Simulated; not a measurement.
# Y4LuGe: from a guess to a relaxed structure, part 4 of 4

The task: take a trial cell of Y4LuGe to zero force and stress.

DFT PBE, scalar-relativistic, plane waves, PAW. The steps go on from the part before.

### 5 A run with other settings

File input.yaml:

```yaml
crystal:
  lattice:
    - [4.7517329977, 0.0, 0.0]
    - [0.0, 4.7517329977, 0.0]
    - [0.0, 0.0, 8.9079817194]
  atoms:
    - { symbol: "Y", position: [0.5, 0.0, 0.7020153278] }
    - { symbol: "Y", position: [0.0, 0.5, 0.2979846722] }
    - { symbol: "Y", position: [0.5, 0.0, 0.2979846722] }
    - { symbol: "Y", position: [0.0, 0.5, 0.7020153278] }
    - { symbol: Lu, position: [0.0, 0.0, 0.0] }
    - { symbol: Ge, position: [0.5, 0.5, 0.5] }
basis:
  ecutwfc: 420
kpoints:
  mp_grid: { grid: [8, 8, 4] }
hamiltonian:
  xc: pbe96
scf:
  occupations: { method: gaussian, width: 0.1 }
  max_iter: 100
output:
  forces: true
  eigenvalues: true
  stress: true
```

Run with:

```console
> dft run input.yaml --threads 1 --pin off --max-ram 2560MiB --backend cpu --events-out ev --progress --plain --runs-dir out
```

What it wrote:

```text
Error: YAML parse error: error: line 18 column 7: hamiltonian.xc: unknown variant `pbe96`, expected one of `lda`, `lda-pw`, `pw92`, `pbe`, `pbesol`, `rpbe`, `revpbe`, `blyp`, `pbe0`, `revpbe0`, `b3lyp`, `b3lyp5`, `hse06`, `wpbeh`, `hiss`, `lc_wpbe`, `cam_b3lyp`, `hf`, `r2scan`, `r2scanh`, `r2scan0`, `r2scan50`
  --> <input>:18:7
   |
16 |   mp_grid: { grid: [8, 8, 4] }
17 | hamiltonian:
18 |   xc: pbe96
   |       ^ hamiltonian.xc: unknown variant `pbe96`, expected one of `lda`, `lda-pw`, `pw92`, `pbe`, `pbesol`, `rpbe`, `revpbe`, `blyp`, `pbe0`, `revpbe0`, `b3lyp`, `b3lyp5`, `hse06`, `wpbeh`, `hiss`, `lc_wpbe`, `cam_b3lyp`, `hf`, `r2scan`, `r2scanh`, `r2scan0`, `r2scan50`
19 | scf:
20 |   occupations: { method: gaussian, width: 0.1 }
   |
```

It took 0.03 s on 1 thread of AMD EPYC 9R14 (Zen 4), shared host; peak memory 0.03 GiB.

### 6 Diagnosis

Nothing was computed: the input was turned down at the start. Its message: «line 18 column 7: hamiltonian.xc: unknown variant `pbe96`, expected one of `lda`, `lda-pw`, `pw92`, `pbe`, `pbesol`, `rpbe`, `revpbe`, `blyp`, ...»

Look at the input: hamiltonian.xc is pbe96. The method's name matches nothing in the program's list.

Remedy: set hamiltonian.xc to pbe. Any name on the list would pass the check; a listed functional of a like name need not be the same functional.

### 7 Summary of results

The summary covers parts 1 to 4. Changes of volume or cell count from the first structure of part 1.

| quantity | value |
| --- | --- |
| symmetry at the end (tolerance 0.05 Å) | space group P4/mmm (No. 123) |
| conventional cell | a = 4.752 Å, b = 4.752 Å, c = 8.908 Å, α = 90.00°, β = 90.00°, γ = 90.00° |
| volume | 33.52 Å³/atom |
| energy over the elements | +0.15 eV/atom |
| gap on the mesh | none (metal) |

The space group P4/mmm (No. 123) is kept, and the volume per atom grows by 74.6 % from the first guess. The formation energy is positive, so the separate elements lie lower. No finished test with a distortion of lower symmetry is shown, so the end may be a saddle point. The runs treat Lu without spin-orbit coupling.
